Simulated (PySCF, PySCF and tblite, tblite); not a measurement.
# C₇H₈FN: conformers and averaged spectra, part 3 of 3

PySCF and tblite. Atoms count from 0. The steps go on from the part before.

### 15 Couplings, conformer 3: B3LYP/pcJ-1+pcSseg-1

The job: settings as JSON, then the geometry in Å.

```
{"job": {"xc": "B3LYP", "basis": {"default": "pcSseg-1", "H": "pcJ-1", "F": "pcJ-1"}, "nuclei": ["H", "F", "P", "Si", "B"], "kind": "j"}, "charge": 0, "multiplicity": 1}
N     -2.550730    -0.205491    -0.509194
C     -1.749441     0.249034     0.611704
C     -0.284510     0.105271     0.303645
C      0.507602     1.195170    -0.064701
C      1.852518     1.040531    -0.400756
C      2.427805    -0.227780    -0.373607
C      1.661966    -1.334327    -0.008872
C      0.324978    -1.152504     0.317611
F     -0.395594    -2.212912     0.679996
H     -2.401121     0.397678    -1.315605
H     -3.541690    -0.159172    -0.282555
H     -1.930737     1.299878     0.920950
H     -1.993592    -0.380885     1.481903
H      0.052199     2.189719    -0.081756
H      2.449444     1.910026    -0.683933
H      3.480277    -0.361821    -0.633967
H      2.083630    -2.340386     0.029228
```

What it wrote:

```text
coarse grid: 14712 points
cycle   1  E = -425.9747509696  dE =  1.352e+00  |g| = 6.178e-01  |ddm| = 3.828e+00
cycle   2  E = -425.9225174421  dE =  5.223e-02  |g| = 8.275e-01  |ddm| = 1.435e+00
cycle   3  E = -426.0525345982  dE = -1.300e-01  |g| = 1.010e-01  |ddm| = 8.419e-01
cycle   4  E = -426.0544389798  dE = -1.904e-03  |g| = 5.238e-02  |ddm| = 1.525e-01
cycle   5  E = -426.0551346189  dE = -6.956e-04  |g| = 1.489e-02  |ddm| = 6.074e-02
cycle   6  E = -426.0551858981  dE = -5.128e-05  |g| = 4.283e-03  |ddm| = 1.756e-02
cycle   7  E = -426.0551902163  dE = -4.318e-06  |g| = 1.065e-03  |ddm| = 4.879e-03
final grid: 144032 points
cycle   8  E = -426.1267899334  dE = -7.348e-05  |g| = 7.954e-03  |ddm| = 3.447e-02
cycle   9  E = -426.1267772880  dE =  1.265e-05  |g| = 1.158e-02  |ddm| = 1.774e-02
cycle  10  E = -426.1268031801  dE = -2.589e-05  |g| = 1.175e-03  |ddm| = 1.159e-02
cycle  11  E = -426.1268034240  dE = -2.439e-07  |g| = 2.666e-04  |ddm| = 1.424e-03
cycle  12  E = -426.1268034340  dE = -9.964e-09  |g| = 1.533e-04  |ddm| = 3.715e-04
cycle  13  E = -426.1268034401  dE = -6.055e-09  |g| = 3.291e-05  |ddm| = 1.608e-04
cycle  14  E = -426.1268034403  dE = -2.580e-10  |g| = 1.098e-05  |ddm| = 3.725e-05
converged SCF energy = -426.1268034403

Indirect spin-spin couplings (Hz)
  i      j    bonds     total        FC       PSO       DSO        SD
  8 F   10 H    5     -0.200     0.083     0.468    -0.726    -0.024
  8 F   11 H    4      0.908     1.663     0.651    -1.270    -0.137
  8 F   12 H    4      2.206     2.517    -1.396     1.267    -0.182
  8 F   13 H    4      6.632     7.126     1.111    -1.441    -0.164
  8 F   14 H    5     -0.872     0.002     0.697    -1.391    -0.180
  8 F   15 H    4      4.447     4.613     1.296    -1.331    -0.132
  8 F   16 H    3      9.715    13.419    -2.889     0.060    -0.875
  9 H   10 H    2     -9.604    -9.958     4.588    -4.233         -
  9 H   11 H    3      3.577     3.735     0.507    -0.665         -
  9 H   12 H    3     17.538    17.980     3.054    -3.495         -
  9 H   13 H    5      0.166     0.064    -0.682     0.784         -
  9 H   16 H    6     -0.170    -0.017     0.728    -0.881         -
 10 H   11 H    3      1.564     1.772     0.674    -0.882         -
 10 H   12 H    3      3.653     3.722     0.330    -0.399         -
 10 H   13 H    5     -0.225    -0.070     0.787    -0.942         -
 10 H   15 H    7     -0.357    -0.179     0.891    -1.069         -
 11 H   12 H    2    -11.974   -11.932     1.621    -1.663         -
 11 H   13 H    4     -0.153    -0.453    -1.650     1.951         -
 11 H   15 H    6     -0.253    -0.057     0.895    -1.092         -
 11 H   16 H    5      0.394     0.609     1.145    -1.360         -
 12 H   13 H    4     -0.806    -0.627     1.006    -1.185         -
 12 H   14 H    5      0.232     0.434     1.001    -1.203         -
 12 H   15 H    6     -0.728    -0.533     0.926    -1.122         -
 13 H   14 H    3      8.225     8.436     0.073    -0.284         -
 13 H   15 H    4      1.299     1.606     1.460    -1.767         -
 14 H   15 H    3      8.291     8.529     0.182    -0.421         -
 14 H   16 H    4      0.666     0.984     1.468    -1.785         -
 15 H   16 H    3      9.096     9.315     0.149    -0.367         -
```

It took 52 s on 1 thread of Arm Neoverse V1, shared host; peak memory 1.1 GiB.

In short: HOMO -6.59 eV, LUMO -0.59 eV; dipole 2.15 D.

### 16 Averages: properties at PBE0/pcSseg-1 in chloroform

The job: settings as JSON, then the geometry in Å.

```
{"job": {"study": "conf", "smiles": "NCc1ccccc1F", "search": {"seed": 8122, "n_embed": 90, "ff_keep": 18, "window": 3.0, "nmax": 8, "temps": [220, 260, 298.15, 340, 380], "t_ref": 298.15, "order": 0.002, "geom": true}, "level": {"nmr": {"xc": "PBE0", "basis": "pcSseg-1", "solvent": "chloroform"}, "sp": {"xc": "PBE0", "basis": "def2-SVPD", "solvent": "chloroform"}, "j": {"xc": "B3LYP", "basis": {"default": "pcSseg-1", "H": "pcJ-1", "F": "pcJ-1"}, "nuclei": ["H", "F", "P", "Si", "B"], "top": 4}}, "kind": "conf"}, "charge": 0, "multiplicity": 1}
N      2.651835    -0.281269     0.674837
C      1.817100    -0.443003    -0.499597
C      0.344307    -0.165045    -0.303944
C     -0.635023    -1.157048    -0.399106
C     -1.983696    -0.874924    -0.179655
C     -2.377245     0.421514     0.144420
C     -1.423313     1.433987     0.247638
C     -0.091337     1.121138     0.023861
F      0.826613     2.093539     0.124280
H      2.620704     0.686898     0.988043
H      2.284818    -0.841373     1.442281
H      2.207803     0.219285    -1.289582
H      1.929113    -1.470664    -0.881061
H     -0.325279    -2.174447    -0.655107
H     -2.727829    -1.669974    -0.261927
H     -3.430742     0.651877     0.318226
H     -1.694828     2.461541     0.496483
```

What it wrote:

```text
conformer  sym    E(xTB)   E(DFT)   G(298.15 K)  weight  dipole/D
    1     C1      0.000    0.000    0.000   0.5685    2.515
    2     C1      0.768    0.435    0.325   0.3287    1.204
    3     C1      2.277    1.207    1.013   0.1029    2.696

mean shielding (ppm) by class
class atoms           220 K      260 K   298.15 K      340 K      380 K
  0 N  0            228.476    228.746    228.931    229.079    229.185
  1 C  1            139.846    139.963    140.045    140.114    140.164
  2 C  2             46.633     46.734     46.813     46.885     46.942
  3 C  3             49.723     49.718     49.705     49.688     49.671
  4 C  4             55.071     55.089     55.104     55.118      55.13
  5 C  5             50.276     50.286     50.289     50.288     50.285
  6 C  6             64.019     64.035     64.044     64.051     64.054
  7 C  7             15.411     15.457     15.488     15.511     15.528
  8 F  8            301.113    301.015    300.924    300.833    300.754
  9 H  9,10          30.357     30.369     30.378     30.387     30.394
 10 H  11,12         27.399     27.391     27.385      27.38     27.376
 11 H  13            23.541     23.526     23.516     23.509     23.504
 12 H  14            23.866     23.864     23.863     23.862     23.861
 13 H  15            23.729     23.728     23.728     23.727     23.726
 14 H  16            23.942     23.943     23.943     23.943     23.944
```

Run time: 4.9 min. Hardware: 1 thread of Arm Neoverse V1, shared host. This counts the runs that the step sums up.

The search (ETKDG and KDG, MMFF94s, GFN2-xTB) embedded 90 structures, kept 3 distinct ones after the force field and 3 after xTB; 3 were carried on (window 3.0 kcal/mol at the search's own energies). Energies: PBE0/def2-SVPD in chloroform with D3(BJ).

Conformer by conformer (298 K):

| no. | group | mirror pair | ΔE xTB | ΔE DFT | ΔG | weight (%) | μ (D) | H9–N0–C1–C2 (°) | N0–C1–C2–C3 (°) | A, B, C (GHz) |
| --- | --- | --- | --- | --- | --- | --- | --- | --- | --- | --- |
| 1 | C1 | yes | 0.00 | 0.00 | 0.00 | 56.8 | 2.52 | -62 | -114 | 2.80, 1.42, 1.00 |
| 2 | C1 | yes | 0.77 | 0.43 | 0.33 | 32.9 | 1.20 | 170 | -18 | 2.47, 1.48, 0.94 |
| 3 | C1 | yes | 2.28 | 1.21 | 1.01 | 10.3 | 2.70 | -65 | 102 | 2.69, 1.44, 1.01 |

Energies in kcal/mol. ΔG holds xTB vibrations and rotation, symmetry numbers and mirror pairs.

Weights (%) by temperature:

| no. | 220 K | 260 K | 298 K | 340 K | 380 K |
| --- | --- | --- | --- | --- | --- |
| 1 | 63.4 | 59.7 | 56.8 | 54.2 | 52.1 |
| 2 | 30.5 | 31.9 | 32.9 | 33.6 | 34.0 |
| 3 | 6.1 | 8.3 | 10.3 | 12.2 | 13.9 |

How the weights hang on the way they are made:

| scheme | 1 | 2 | 3 | mean μ (D) |
| --- | --- | --- | --- | --- |
| DFT free energy | 57 | 33 | 10 | 2.10 |
| DFT energy, symmetry counted | 62 | 30 | 8 | 2.14 |
| DFT energy alone | 62 | 30 | 8 | 2.14 |
| xTB energy, symmetry counted | 77 | 21 | 2 | 2.24 |
| xTB free energy | 74 | 24 | 2 | 2.20 |
| lowest conformer only | 100 | 0 | 0 | 2.52 |
| equal weights | 33 | 33 | 33 | 2.14 |

Shifts against references run at the same level (¹⁹F CFCl3 179.6, ¹³C TMS 185.2, ¹H TMS 31.25, ¹⁵N NH3 267.8 ppm of shielding), by class of atoms, at 298 K:

| atoms | environment | no. 1 | no. 2 | no. 3 | average | measured |
| --- | --- | --- | --- | --- | --- | --- |
| C7 | aromatic carbon bearing fluorine | 170.6 | 167.9 | 170.3 | 169.7 | – |
| C2 | substituted aromatic carbon | 139.5 | 136.8 | 136.8 | 138.4 | – |
| C3 | aromatic CH | 136.0 | 133.8 | 137.7 | 135.5 | – |
| C5 | aromatic CH | 135.3 | 133.8 | 135.9 | 134.9 | – |
| C4 | aromatic CH | 130.2 | 129.9 | 129.6 | 130.1 | – |
| C6 | aromatic CH | 121.5 | 120.3 | 121.6 | 121.1 | – |
| C1 | sp3 CH2 bonded to N, on an aromatic ring | 47.1 | 41.5 | 45.6 | 45.1 | – |
| H13 | hydrogen on an aromatic CH | 7.41 | 8.36 | 7.47 | 7.73 | – |
| H15 | hydrogen on an aromatic CH | 7.53 | 7.49 | 7.58 | 7.52 | – |
| H14 | hydrogen on an aromatic CH | 7.34 | 7.46 | 7.35 | 7.38 | – |
| H16 | hydrogen on an aromatic CH | 7.33 | 7.25 | 7.34 | 7.30 | – |
| H11, H12 | hydrogen on an sp3 CH2 bonded to N, on an aromatic ring | 3.74 | 4.06 | 3.89 | 3.86 | – |
| H9, H10 | hydrogen on an amine nitrogen | 0.97 | 0.78 | 0.59 | 0.87 | – |
| N0 | amine nitrogen | 44.0 | 29.2 | 41.6 | 38.9 | – |
| F8 | aryl fluorine | -121.5 | -122.5 | -116.4 | -121.3 | -120.5 |

Measured: G. Saielli, R. Bini, A. Bagno, Computational 19F NMR. 2. Organic compounds, RSC Adv. 2014, ESI (exp. from Berger-Braun-Kalinowski 1994 and Everett 1995).

Couplings (Hz, B3LYP/pcJ-1+pcSseg-1; one pair named for each class), from conformers that hold 100 % of the weight:

| pair | bonds | no. 1 | no. 2 | no. 3 | average |
| --- | --- | --- | --- | --- | --- |
| H11–H12 | 2 | -16.7 | -18.8 | -12.0 | -16.9 |
| H9–H10 | 2 | -10.4 | -10.4 | -9.6 | -10.3 |
| F8–H16 | 3 | 10.9 | 10.7 | 9.7 | 10.8 |
| H15–H16 | 3 | 9.1 | 9.1 | 9.1 | 9.1 |
| H9–H11 | 3 | 10.6 | 6.9 | 6.6 | 9.0 |
| H13–H14 | 3 | 8.2 | 8.6 | 8.2 | 8.3 |
| H14–H15 | 3 | 8.3 | 8.2 | 8.3 | 8.3 |
| F8–H13 | 4 | 7.1 | 6.9 | 6.6 | 7.0 |
| F8–H15 | 4 | 4.9 | 4.8 | 4.5 | 4.8 |
| F8–H11 | 4 | 0.8 | 2.2 | 1.6 | 1.3 |
| H13–H15 | 4 | 1.3 | 1.4 | 1.3 | 1.3 |
| H11–H13 | 4 | -0.4 | -1.6 | -0.5 | -0.8 |
| H14–H16 | 4 | 0.6 | 0.7 | 0.7 | 0.7 |

Effective distances for nuclear Overhauser effects, ⟨r⁻⁶⟩^(−1/6) over all pairs of two classes (Å): H13···H14 2.49; H14···H15 2.49; H15···H16 2.51; H9···H11 2.54; H11···H13 2.77; H9···H13 3.25.

### 17 Outcome

What follows sums up all 3 parts.

```
                                         quantity                                                value
                                       conformers  3; the first in weight is no. 1 (C1), 57 % at 298 K
                          root-mean-square dipole                                               2.19 D
averaged ¹³C shifts (PBE0/pcSseg-1 in chloroform)   169.7, 138.4, 135.5, 134.9, 130.1, 121.1, 45.1 ppm
 averaged ¹H shifts (PBE0/pcSseg-1 in chloroform)               7.73, 7.52, 7.38, 7.30, 3.86, 0.87 ppm
averaged ¹⁹F shifts (PBE0/pcSseg-1 in chloroform)                                           -121.3 ppm
```

Conformer 1 leads with 57 % at 298 K, and its share goes from 63 % at 220 K to 52 % at 380 K. Among conformers over 5 %, H13 differs by 0.95 ppm, while the average moves by 0.04 ppm from 220 to 380 K. Against 1 measured ¹⁹F shift the average misses by 0.8 ppm, the leading conformer alone by 1.0 ppm. Vibration is missing from the shifts, so part of that gap is not the functional's. Among vicinal couplings, H9–H11 differs most between the conformers listed (10.6 for no. 1, 6.9 for no. 2, 6.6 for no. 3; average 9.0 Hz). Protons on O, N, S or Se exchange and bind to solvent, so their values hold for the lone molecule only.
